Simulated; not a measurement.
# InSe: the structure under pressure

Aim: for InSe, follow the structure under pressure.

The COD entry's cell or inner coordinates are ideal or old and differ from later refinements, so a difference from it is no clean test against experiment.

Computed with an electronic-structure code (DFT LDA, scalar-relativistic, plane waves, PAW, unless a step's input says otherwise).

**What was measured.**

“High Broad‐Band Photoresponsivity of Mechanically Formed InSe–Graphene van der Waals Heterostructures”, 2015, pmc:4768130 reports, for a bulk crystal of InSe: lattice constant a 4.002 Å; lattice constant c 24.961 Å.

The results are compared with them further down.

**1. The starting structure**

It takes space group R3m (No. 160, trigonal). The conventional cell has a = 4.000 Å, b = 4.000 Å, c = 25.320 Å, α = 90.00°, β = 90.00°, γ = 120.00°. Around In (site symmetry 3m) lie 3 Se at 2.64 Å and 1 In at 2.82 Å. In (site symmetry 3m) is surrounded by 3 Se at 2.63 Å and 1 In at 2.82 Å. Se (site symmetry 3m) is surrounded by 3 In at 2.64 Å. Se (site symmetry 3m) has 3 In at 2.63 Å as nearest neighbours.

Structure file:

```
CELL_PARAMETERS angstrom
2.00000 1.15470 8.44000
-2.00000 1.15470 8.44000
0.00000 -2.30940 8.44000
ATOMIC_POSITIONS crystal
In 0.00000 0.00000 0.00000
In 0.11140 0.11140 0.11140
Se 0.61650 0.61650 0.61650
Se 0.82810 0.82810 0.82810
```

The structure rests on an entry of the Crystallography Open Database; cell or positions may have been set otherwise for this series.

**2. Cell and atoms relaxed at 0 GPa**

input.yaml

```yaml
crystal:
  lattice:
    - [2.0, 1.1547005384, 8.44]
    - [-2.0, 1.1547005384, 8.44]
    - [0.0, -2.3094010768, 8.44]
  atoms:
    - { symbol: In, position: [0.0, 0.0, 0.0] }
    - { symbol: In, position: [0.1114, 0.1114, 0.1114] }
    - { symbol: Se, position: [0.6165, 0.6165, 0.6165] }
    - { symbol: Se, position: [0.8281, 0.8281, 0.8281] }
scf:
  occupations: { method: gaussian, width: 0.02 }
output:
  forces: true
  stress: true
  eigenvalues: true
  write_density: true
  write_potential: true
  elf: true
  volumetric_format: npy
hamiltonian:
  xc: lda
basis:
  ecutwfc: 450
kpoints:
  mp_grid: { grid: [9, 9, 9] }
relax:
  f_tol: 0.004
  max_steps: 60
  cell: { stress_tol: 0.02, p_target: 0 }
```

On the command line:

```
> dft run input.yaml --threads 4 --pin off --max-ram 10240MiB --backend cpu --events-out ev --progress --plain --runs-dir out
```

Log:

```text
Warning: RAYON_NUM_THREADS=4 ignored (pool sized by the plan → 4); use --threads N
basis.fft_grid_basis auto: the FFT boxes are laid along the combinations [[1, -1, 0], [0, 1, 0], [0, -1, 1]] of the cell's own vectors, 4.000, 8.750 and 4.000 Å long. The dense box has 30×64×30 points. Along the cell's own vectors, as sized, it would have 64×64×64, 4.55 times as many. Of the 6 symmetry operations that the crystal satisfies within crystal.symmetry.tolerance (time reversal apart; of a slab, those that keep its plane) the dense box along the cell's own vectors carries 6, and the one as laid loses 4 of those. basis.fft_grid_basis: typed keeps the cell's own vectors: state it where this run's energies or levels are differenced outside the engine with another run's, or held beside a run that keeps those vectors. Those combinations have planes normal to reciprocal vector 3, as the cell's own vectors have. Each planar average written beside output.write_density, output.write_potential has a row for each plane of the box: 30. The volumetric files lie along those combinations, not along the cell's own vectors: a cube or XSF file states them, and fields.json those of NumPy files.
Engine: dft, x86_64-unknown-linux-gnu
Pseudopotentials: kind: paw
Pseudopotential: In, paw, valence charge 13, recommended cutoff 420 eV (normal), In.paw
Pseudopotential: Se, paw, valence charge 16, recommended cutoff 420 eV (normal), Se.paw
Functional definition: SPW92
  exchange = slater_x
  correlation = pw_c
Crystal: 4 atoms, lattice volume = 116.948 Å³
Basis set: ecut = 450 eV, 2495 PW (Γ), FFT grids on a1−a2, a2, −a2+a3
Bands: 35, of which v1, the nominal top of the filled ones, is band 29 counted from 1 (28 counted from 0)
Symmetry: 6 space group operations
Space group: R3m (ITA 160), of the structure as read, at distance tolerance 4.9e-5 Å
k-points: 85 of 729 (time reversal used)
Non-local potential: In, projectors of the file, l = 0: 2, l = 1: 2, l = 2: 2, l = 3: 2
Non-local potential: Se, projectors of the file, l = 0: 2, l = 1: 2, l = 2: 3, l = 3: 1
PAW form: soft (Blöchl's): semilocal exchange-correlation on the pseudo side does not see the compensation charge
PAW frozen core: In, regenerated for the run's functional, and the local potential with it (the file was generated under x = pbe(κ = 0.804, μ = 0.2195149727645171), c = pbe(β = 0.06672455060314922))
PAW frozen core: Se, regenerated for the run's functional, and the local potential with it (the file was generated under x = pbe(κ = 0.804, μ = 0.2195149727645171), c = pbe(β = 0.06672455060314922))
PAW one-centre angular grid: In, 590 points (default); XC on 64 Gauss nodes
PAW one-centre angular grid: Se, 590 points (default); XC on 64 Gauss nodes
Initial density: superposition of atomic densities (neutral atoms: chi_scale 0, normalization atom), corrected by the library's trained network
Initial wavefunctions: pseudopotential atomic-orbital guess
Functional: x = slater, c = lda
SCF iter   1: F=—  HF=-21682.739194 eV  |F-HF|=—  |Δ(HF+E_count)|=         —  Δρ=6.86e-3  dr2=6.10e-2  ethr=1.77e-3  ⟨swp⟩=7.0  Hψ=13141  notcnv=0
preconditioner: auto → Resta (q_TF=auto, 2.427 Å⁻¹)  ε∞=3.3  [insulator: Δε(μ)=0.443 eV  Ē_g=13.811 eV  σ=0.020 eV  W_gap=1.00  n_scr=30 (ndim 8)  ℏωp=21.2 eV  f_vac=0.086  D(μ)=0.00/eV (n_scr^D=0)  ε∞_Penn≈3.3]
SCF iter   2: F=—  HF=-21682.724309 eV  |F-HF|=—  |Δ(HF+E_count)|=   1.49e-2  Δρ=2.86e-3  dr2=5.29e-3  ethr=1.05e-4  ⟨swp⟩=4.0  Hψ=5853  notcnv=0  defer=96
SCF iter   3: F=—  HF=-21682.723192 eV  |F-HF|=—  |Δ(HF+E_count)|=   1.12e-3  Δρ=9.80e-4  dr2=9.08e-4  ethr=9.13e-6  ⟨swp⟩=2.0  Hψ=4871  notcnv=0  defer=96
SCF iter   4: F=—  HF=-21682.723071 eV  |F-HF|=—  |Δ(HF+E_count)|=   1.21e-4  Δρ=2.65e-4  dr2=7.62e-5  ethr=1.57e-6  ⟨swp⟩=2.0  Hψ=3146  notcnv=0  defer=96
SCF iter   5: F=—  HF=-21682.723075 eV  |F-HF|=—  |Δ(HF+E_count)|=   4.14e-6  Δρ=5.01e-5  dr2=3.14e-6  ethr=1.31e-7  ⟨swp⟩=2.0  Hψ=3345  notcnv=0  defer=96
SCF iter   6: F=—  HF=-21682.723076 eV  |F-HF|=—  |Δ(HF+E_count)|=   1.28e-6  Δρ=9.74e-6  dr2=1.58e-7  ethr=5.42e-9  ⟨swp⟩=2.0  Hψ=3503  notcnv=0  defer=96
SCF iter   7: F=-21682.723076 eV  HF=-21682.723076 eV  |F-HF|=2.29e-9  |Δ(HF+E_count)|=   4.66e-8  Δρ=2.88e-6  dr2=1.23e-8  ethr=1.72e-10  ⟨swp⟩=13.0  Hψ=19449  notcnv=0
SCF 1 converged in 7 iterations: F = -21682.723076 eV  dr2 = 1.23e-8
relax step   1: F+E_penalty+E_count = -21682.72307634 eV  Δ(F+E_penalty+E_count) = +0.000e0 eV  max|allowed force component| = 2.371e-1 eV/Å  Δτ_max = 0.0000 Å  P = -1.492 GPa  Ω = 116.948 Å³  (7 SCF iters, dr2 threshold 1.00e-7 eV, accepted)
Crystal: 4 atoms, lattice volume = 110.089 Å³
Basis set: ecut = 450 eV, 2357 PW (Γ), FFT grids on a1−a2, a2, −a2+a3
Initial density: handed on by an earlier stage of this run
Initial wavefunctions: those handed on with the density
iter 1 solved again at ethr=2.89e-4 eV; its pass at ethr=3.10e-3 eV (dr2=1.68e-1 eV) is discarded
SCF iter   1: F=—  HF=-21682.688069 eV  |F-HF|=—  |Δ(HF+E_count)|=         —  Δρ=7.74e-3  dr2=1.72e-1  ethr=2.89e-4  ⟨swp⟩=1.5  Hψ=15225  notcnv=0
preconditioner: auto → Resta (q_TF=auto, 2.452 Å⁻¹)  ε∞=3.4  [insulator: Δε(μ)=0.764 eV  Ē_g=14.154 eV  σ=0.020 eV  W_gap=1.00  n_scr=30 (ndim 8)  ℏωp=21.8 eV  f_vac=0.053  D(μ)=0.00/eV (n_scr^D=0)  ε∞_Penn≈3.4]
SCF iter   2: F=—  HF=-21682.651945 eV  |F-HF|=—  |Δ(HF+E_count)|=   3.61e-2  Δρ=2.31e-3  dr2=4.39e-3  ethr=2.89e-4  ⟨swp⟩=3.0  Hψ=5481  notcnv=0  defer=1
SCF iter   3: F=—  HF=-21682.650673 eV  |F-HF|=—  |Δ(HF+E_count)|=   1.27e-3  Δρ=1.01e-3  dr2=8.31e-4  ethr=7.56e-6  ⟨swp⟩=2.0  Hψ=6172  notcnv=0  defer=46
SCF iter   4: F=—  HF=-21682.650594 eV  |F-HF|=—  |Δ(HF+E_count)|=   7.85e-5  Δρ=3.16e-4  dr2=1.08e-4  ethr=1.43e-6  ⟨swp⟩=2.0  Hψ=4785  notcnv=0  defer=46
SCF iter   5: F=—  HF=-21682.650596 eV  |F-HF|=—  |Δ(HF+E_count)|=   1.97e-6  Δρ=7.70e-5  dr2=9.05e-6  ethr=1.86e-7  ⟨swp⟩=2.0  Hψ=5394  notcnv=0  defer=46
SCF iter   6: F=—  HF=-21682.650596 eV  |F-HF|=—  |Δ(HF+E_count)|=   4.70e-7  Δρ=2.40e-5  dr2=8.70e-7  ethr=1.56e-8  ⟨swp⟩=2.2  Hψ=5362  notcnv=0  defer=46
SCF iter   7: F=-21682.650596 eV  HF=-21682.650596 eV  |F-HF|=1.60e-8  |Δ(HF+E_count)|=   3.13e-7  Δρ=7.66e-6  dr2=6.81e-8  ethr=6.90e-10  ⟨swp⟩=11.3  Hψ=21934  notcnv=0
SCF 2 converged in 7 iterations: F = -21682.650596 eV  dr2 = 6.81e-8
relax step   2: F+E_penalty+E_count = -21682.65059608 eV  Δ(F+E_penalty+E_count) = +7.248e-2 eV  max|allowed force component| = 1.238e0 eV/Å  Δτ_max = 0.0872 Å  P = +1.885 GPa  Ω = 110.089 Å³  energy of the carried Pulay correction = +8.363e-4 eV  (7 SCF iters, dr2 threshold 4.00e-7 eV, rejected (line search))
Crystal: 4 atoms, lattice volume = 113.613 Å³
Basis set: ecut = 450 eV, 2453 PW (Γ), FFT grids on a1−a2, a2, −a2+a3
iter 1 solved again at ethr=1.46e-4 eV; its pass at ethr=3.10e-3 eV (dr2=8.48e-2 eV) is discarded
SCF iter   1: F=—  HF=-21682.770618 eV  |F-HF|=—  |Δ(HF+E_count)|=         —  Δρ=6.96e-3  dr2=8.65e-2  ethr=1.46e-4  ⟨swp⟩=1.7  Hψ=15319  notcnv=0
preconditioner: auto → Resta (q_TF=auto, 2.439 Å⁻¹)  ε∞=3.4  [insulator: Δε(μ)=0.485 eV  Ē_g=13.958 eV  σ=0.020 eV  W_gap=1.00  n_scr=30 (ndim 8)  ℏωp=21.5 eV  f_vac=0.071  D(μ)=0.00/eV (n_scr^D=0)  ε∞_Penn≈3.4]
SCF iter   2: F=—  HF=-21682.749304 eV  |F-HF|=—  |Δ(HF+E_count)|=   2.13e-2  Δρ=2.28e-3  dr2=3.88e-3  ethr=1.46e-4  ⟨swp⟩=3.0  Hψ=5414  notcnv=0
SCF iter   3: F=—  HF=-21682.748227 eV  |F-HF|=—  |Δ(HF+E_count)|=   1.08e-3  Δρ=7.93e-4  dr2=4.59e-4  ethr=6.68e-6  ⟨swp⟩=2.0  Hψ=5101  notcnv=0
SCF iter   4: F=—  HF=-21682.748245 eV  |F-HF|=—  |Δ(HF+E_count)|=   1.81e-5  Δρ=2.54e-4  dr2=5.83e-5  ethr=7.91e-7  ⟨swp⟩=2.2  Hψ=5145  notcnv=0
SCF iter   5: F=—  HF=-21682.748264 eV  |F-HF|=—  |Δ(HF+E_count)|=   1.93e-5  Δρ=5.83e-5  dr2=4.42e-6  ethr=1.01e-7  ⟨swp⟩=2.0  Hψ=5440  notcnv=0
SCF iter   6: F=—  HF=-21682.748261 eV  |F-HF|=—  |Δ(HF+E_count)|=   3.15e-6  Δρ=1.63e-5  dr2=5.00e-7  ethr=7.63e-9  ⟨swp⟩=2.0  Hψ=5440  notcnv=0
SCF iter   7: F=—  HF=-21682.748261 eV  |F-HF|=—  |Δ(HF+E_count)|=   1.28e-7  Δρ=6.57e-6  dr2=6.30e-8  ethr=8.62e-10  ⟨swp⟩=2.0  Hψ=4748  notcnv=0
SCF iter   8: F=—  HF=-21682.748261 eV  |F-HF|=—  |Δ(HF+E_count)|=   1.49e-8  Δρ=1.25e-6  dr2=2.12e-9  ethr=1.09e-10  ⟨swp⟩=2.0  Hψ=4451  notcnv=0
SCF iter   9: F=—  HF=-21682.748261 eV  |F-HF|=—  |Δ(HF+E_count)|=  1.38e-10  Δρ=3.92e-7  dr2=1.83e-10  ethr=3.65e-12  ⟨swp⟩=2.0  Hψ=4746  notcnv=0
SCF iter  10: F=—  HF=-21682.748261 eV  |F-HF|=—  |Δ(HF+E_count)|=  2.55e-11  Δρ=8.88e-8  dr2=1.33e-11  ethr=1.00e-12  ⟨swp⟩=2.3  Hψ=4564  notcnv=0
SCF iter  11: F=-21682.748261 eV  HF=-21682.748261 eV  |F-HF|=3.64e-12  |Δ(HF+E_count)|=    0.00e0  Δρ=3.71e-8  dr2=3.34e-12  ethr=1.00e-12  ⟨swp⟩=5.9  Hψ=12364  notcnv=0
the search or the solves at the SCF's close seem to have found levels that the self-consistency loop had missed (the run counts 1). By its estimate they hold under 1e-12 electrons; where the run keeps them, the occupations were computed again with them
SCF 3 converged in 11 iterations: F = -21682.748261 eV  dr2 = 3.34e-12
relax step   3: F+E_penalty+E_count = -21682.74826108 eV  Δ(F+E_penalty+E_count) = -2.518e-2 eV  max|allowed force component| = 1.043e-1 eV/Å  Δτ_max = 0.0157 Å  P = -0.418 GPa  Ω = 113.613 Å³  energy of the carried Pulay correction = +4.004e-4 eV  (11 SCF iters, accepted)
[... 11 lines left out ...]
relax step   4: F+E_penalty+E_count = -21682.75433883 eV  Δ(F+E_penalty+E_count) = -6.078e-3 eV  max|allowed force component| = 4.840e-2 eV/Å  Δτ_max = 0.0509 Å  P = +0.134 GPa  Ω = 110.607 Å³  energy of the carried Pulay correction = +7.714e-4 eV  (6 SCF iters, dr2 threshold 4.00e-7 eV, accepted)
[... 10 lines left out ...]
relax step   5: F+E_penalty+E_count = -21682.75493161 eV  Δ(F+E_penalty+E_count) = -5.928e-4 eV  max|allowed force component| = 1.785e-2 eV/Å  Δτ_max = 0.0125 Å  P = +0.069 GPa  Ω = 111.240 Å³  energy of the carried Pulay correction = +6.926e-4 eV  (6 SCF iters, dr2 threshold 1.46e-7 eV, accepted)
[... 9 lines left out ...]
relax step   6: F+E_penalty+E_count = -21682.75505131 eV  Δ(F+E_penalty+E_count) = -1.197e-4 eV  max|allowed force component| = 1.173e-3 eV/Å  Δτ_max = 0.0060 Å  P = -0.001 GPa  Ω = 111.202 Å³  energy of the carried Pulay correction = +6.973e-4 eV  (5 SCF iters, dr2 threshold 2.22e-8 eV, accepted)
Initial wavefunctions: pseudopotential atomic-orbital guess (no wavefunctions were taken with the density)
iter 1 solved again at ethr=4.06e-8 eV; its pass at ethr=3.10e-3 eV (dr2=2.35e-5 eV) is discarded
SCF iter   1: F=—  HF=-21682.754444 eV  |F-HF|=—  |Δ(HF+E_count)|=         —  Δρ=3.98e-5  dr2=2.81e-7  ethr=4.06e-8  ⟨swp⟩=3.8  Hψ=20259  notcnv=0
preconditioner: auto → Resta (q_TF=auto, 2.448 Å⁻¹)  ε∞=3.4  [insulator: Δε(μ)=0.464 eV  Ē_g=13.980 eV  σ=0.020 eV  W_gap=1.00  n_scr=30 (ndim 8)  ℏωp=21.7 eV  f_vac=0.057  D(μ)=0.00/eV (n_scr^D=0)  ε∞_Penn≈3.4]
SCF iter   2: F=—  HF=-21682.754444 eV  |F-HF|=—  |Δ(HF+E_count)|=   1.60e-8  Δρ=2.06e-5  dr2=7.88e-8  ethr=4.84e-10  ⟨swp⟩=2.0  Hψ=5364  notcnv=0
SCF iter   3: F=—  HF=-21682.754444 eV  |F-HF|=—  |Δ(HF+E_count)|=   4.45e-8  Δρ=5.29e-6  dr2=7.33e-9  ethr=1.36e-10  ⟨swp⟩=2.0  Hψ=4555  notcnv=0
SCF iter   4: F=—  HF=-21682.754444 eV  |F-HF|=—  |Δ(HF+E_count)|=   1.57e-9  Δρ=5.21e-7  dr2=1.02e-9  ethr=1.26e-11  ⟨swp⟩=2.0  Hψ=5438  notcnv=0
SCF iter   5: F=—  HF=-21682.754444 eV  |F-HF|=—  |Δ(HF+E_count)|=  2.33e-10  Δρ=2.50e-7  dr2=7.91e-11  ethr=1.76e-12  ⟨swp⟩=3.0  Hψ=5438  notcnv=0
SCF iter   6: F=—  HF=-21682.754444 eV  |F-HF|=—  |Δ(HF+E_count)|=  2.18e-11  Δρ=5.61e-8  dr2=8.28e-12  ethr=1.00e-12  ⟨swp⟩=1.0  Hψ=2975  notcnv=0
SCF iter   7: F=-21682.754444 eV  HF=-21682.754444 eV  |F-HF|=3.64e-12  |Δ(HF+E_count)|=    0.00e0  Δρ=1.73e-8  dr2=4.49e-13  ethr=1.00e-12  ⟨swp⟩=5.0  Hψ=11277  notcnv=0
SCF 7 converged in 7 iterations: F = -21682.754444 eV  dr2 = 4.49e-13
relax step   7: F+E_penalty+E_count = -21682.75444387 eV  Δ(F+E_penalty+E_count) = +6.074e-4 eV  max|allowed force component| = 1.181e-3 eV/Å  Δτ_max = 0.0000 Å  P = -0.005 GPa  Ω = 111.202 Å³  stress off target by 1.71e-2 GPa  SCF on the basis re-selected at this cell (its energy is not comparable with the rows above)  (7 SCF iters)
basis re-selected at this cell: Δ(F+E_penalty+E_count) = +6.074e-4 eV, ΔP = -0.004 GPa vs the last step (what re-selecting the basis moved, of the pressure what is left beyond the Pulay correction that the steps carried, after the strain that the cell walked since its last selection, with what the two solves' SCF thresholds leave and, on support functions, any second-order correction that the steps lacked; it is no measure of the basis error at this ecutwfc). The dense FFT grid was sized anew with the basis: this SCF ran on 30×60×30 points, the steps before it on 30×64×30, so part of this shift can come from that change (see relax.cell in the input reference). This SCF's stress stands 1.71e-2 GPa from its target on what of the cell is left free (relax.cell.stress_tol is 2.00e-2 GPa) and its largest allowed force component is 1.18e-3 eV/Å (relax.f_tol is 4.00e-3 eV/Å): within both
SCF converged after 7 iterations
Free energy (F): -21682.754444 eV
Harris-Foulkes:  -21682.754444 eV  (|F-HF|=3.64e-12)
Internal energy: -21682.754444 eV  (E = F + TS)
E sigma→0 (E₀):  -21682.754444 eV
Fermi energy:    7.848297 eV
--- Per-component energies (eV) ---
  E_band       = -900.420008
  E_kinetic    = 726.898766
  E_local      = -7734.288059  (includes V_loc(G=0)·N_el)
  E_nonlocal   = -437.823905
  E_hartree    = 3562.313641
  E_xc         = -634.443484
  E_vxc        = -399.428954  (∫ρ·V_xc dr)
  E_paw        = -11685.175582  (= ΣΔE_a)
  E_vpaw       = -180.404129  (= ΣTr[D̂ρ^β])
  E_aug_tail   = -0.000976  (compensation charges beyond the density's cutoff)
  E_ewald      = -5485.238643
  E_core_change = 5.003797  (= ΣΔE_core)
  E_smearing   = -0.000000  (= −TS)
  E_closure    = 0.000000  (closes the sum)
  Σ components = -21682.754444   (vs F -21682.754444, Δ=0.00e0)
--- Forces (eV/Å), atoms counted from 1 ---
  atom   1  In    -0.00000000     0.00000000     0.00118124
  atom   2  In     0.00000000     0.00000000    -0.00081331
  atom   3  Se    -0.00000000    -0.00000000    -0.00100368
  atom   4  Se    -0.00000000    -0.00000000     0.00063534
  max |Σ_I F_I| component: 4.14e-7 eV/Å
--- Stress (GPa, compression-positive) ---
        0.001670       0.000000       0.000000
        0.000000       0.001670      -0.000000
        0.000000      -0.000000      -0.017119
  P = ⅓ Tr σ = -0.0046 GPa (-0.046 kbar)
--- Band table (eV; the first three rows and the last of 85) ---
  k-point 0: bands = ["-40.0993", "-40.0993", "-40.0978", "-40.0978", "-40.0719", "-40.0719", "-40.0713", "-40.0713", "-40.0620", "-40.0609", "-7.2245", "-7.0014", "-7.0014", "-6.8992", "-6.8992", "-6.8909", "-6.8909", "-6.7039", "-6.6919", "-6.6919", "-6.1946", "-5.6188", "0.9991", "4.1985", "5.9109", "6.2491", "6.2491", "6.4186", "6.4186", "9.4153", "9.6325", "11.9051", "11.9051", "12.7329", "13.0392"]
  k-point 1: bands = ["-40.0993", "-40.0993", "-40.0978", "-40.0978", "-40.0719", "-40.0719", "-40.0714", "-40.0713", "-40.0620", "-40.0609", "-7.2263", "-7.0651", "-6.9997", "-6.9664", "-6.8954", "-6.8894", "-6.8834", "-6.7325", "-6.6931", "-6.6347", "-6.0316", "-5.4971", "1.1003", "3.9128", "5.3222", "5.9884", "6.0763", "6.2862", "6.4405", "9.6651", "10.2398", "11.2813", "12.0309", "12.4533", "13.0217"]
  k-point 2: bands = ["-40.0993", "-40.0992", "-40.0978", "-40.0977", "-40.0720", "-40.0720", "-40.0714", "-40.0713", "-40.0619", "-40.0608", "-7.2573", "-7.1456", "-7.0880", "-6.9979", "-6.9059", "-6.8648", "-6.8616", "-6.7478", "-6.6959", "-6.5784", "-5.6492", "-5.1905", "1.3243", "3.1828", "4.1772", "5.6942", "5.7135", "5.9548", "6.5676", "9.6857", "9.8570", "11.6226", "11.7938", "12.2564", "13.8075"]
  k-point 84: bands = ["-40.0993", "-40.0993", "-40.0978", "-40.0978", "-40.0719", "-40.0719", "-40.0714", "-40.0713", "-40.0620", "-40.0608", "-7.2248", "-7.0517", "-7.0001", "-6.9859", "-6.8953", "-6.8892", "-6.8834", "-6.7426", "-6.6929", "-6.6360", "-5.8615", "-5.6768", "1.4859", "3.1532", "5.4858", "5.6253", "5.9950", "6.3811", "7.6156", "8.7773", "10.2182", "11.3235", "11.9059", "12.6388", "13.5107"]
--- Relaxed structure (6 steps of the walk, 5 accepted, 1 SCFs on fresh bases) ---
  F+E_penalty+E_count = -21682.75444387 eV   max|allowed force component| = 1.181e-3 eV/Å   (the final SCF, on the basis selected at the relaxed cell)
  cell:  # Å, volume = 111.2016 Å³
    - [1.9867235030572072, 1.147035349295436, 8.132900054748022]
    - [-1.9867235030572072, 1.147035349295436, 8.132900054748022]
    - [-2.5191244942176726e-34, -2.29407069859087, 8.132900054748022]
  atoms:
    - { symbol: In, position: [-0.0005167265524358254, -0.0005167265524358254, -0.000516726552435826] }
    - { symbol: In, position: [0.11188446441379278, 0.11188446441379278, 0.11188446441379278] }
    - { symbol: Se, position: [0.6141936028330269, 0.6141936028330269, 0.6141936028330269] }
    - { symbol: Se, position: [0.8304386593056164, 0.8304386593056164, 0.8304386593056164] }
```

Run time: 61 s. Hardware: 4 threads of AMD EPYC 7R43 (Zen 3), shared host; peak memory 0.7 GiB.

Relaxation path:

| step | E - E(step 1) (eV/cell) | largest force component (eV/Å) | pressure (GPa) | volume (Å³) |
| --- | --- | --- | --- | --- |
| 1 | 0.0000 | 0.2371 | -1.49 | 116.95 |
| 2 | 0.0725 | 1.2384 | 1.88 | 110.09 |
| 3 | -0.0252 | 0.1043 | -0.42 | 113.61 |
| 4 | -0.0313 | 0.0484 | 0.13 | 110.61 |
| 5 | -0.0319 | 0.0178 | 0.07 | 111.24 |
| 6 | -0.0320 | 0.0012 | 0.00 | 111.20 |
| 7 | -0.0314 | 0.0012 | 0.00 | 111.20 |

Step 1 is the start. Step 7 repeats the geometry before it on a plane-wave basis chosen anew for that cell, so its energy need not be comparable with the rows above. Step 2 was tried and not accepted.

Lengths and angles in the start's conventional setting:

«Before» is this run's own start.

|  | before | after | change |
| --- | --- | --- | --- |
| a (Å) | 4.000 | 3.973 | -0.7 % |
| b (Å) | 4.000 | 3.973 | -0.7 % |
| c (Å) | 25.320 | 24.399 | -3.6 % |
| volume (Å³/atom) | 29.24 | 27.80 | -4.9 % |
| shortest distance (Å) | 2.634 | 2.620 | -0.5 % |
| space group (0.01 Å) | R3m | R3m | same |

The run keeps the 6 symmetry operations of the start, so it could not have lowered the symmetry.

Axes a, b and c in the maps are those of this run's conventional cell (a, b, c = 3.973, 3.973, 24.399 Å).

Density in a lattice plane of the grid's cell (edges 3.97 and 24.40 Å, at 0.333 of the third edge), which holds In and Se.

Ten even steps from '0' (0.01 e/Å³) to '9' (35.16 e/Å³):
```
000090
000000
000000
000000
000000
000000
000000
000000
000000
000000
000030
000000
000010
000000
000000
000000
000040
000000
000000
000000
```
Columns run along the first of these edges and rows up along the second, over one cell in 6 and 20 even steps from the bottom left corner. Atoms in the plane (fractional): In at (0.67, 0.33), In at (0.67, 0.45), Se at (0.67, 0.95), Se at (0.67, 0.16).

ELF in the same plane.

Ten even steps from '0' (0.00) to '9' (0.87):
```
616818
101797
585000
444101
232100
332000
333101
686101
010000
676212
242202
303434
212302
575222
474000
303999
616838
222343
353000
222565
```
Columns run along the first of these edges and rows up along the second, over one cell in 6 and 20 even steps from the bottom left corner. Atoms in the plane (fractional): In at (0.67, 0.33), In at (0.67, 0.45), Se at (0.67, 0.95), Se at (0.67, 0.16).

Both are smooth fields of the valence electrons: close to the nuclei they are not physical.

Outside the cores ELF peaks at 0.87 beside Se, off the lines to its neighbours, 0.9 Å from Se; 0.81 in the shell around Se, 0.8 Å from Se; 0.80 on the Se–In line, 0.9 Å from Se.

(Continued in part 2 of 4.)
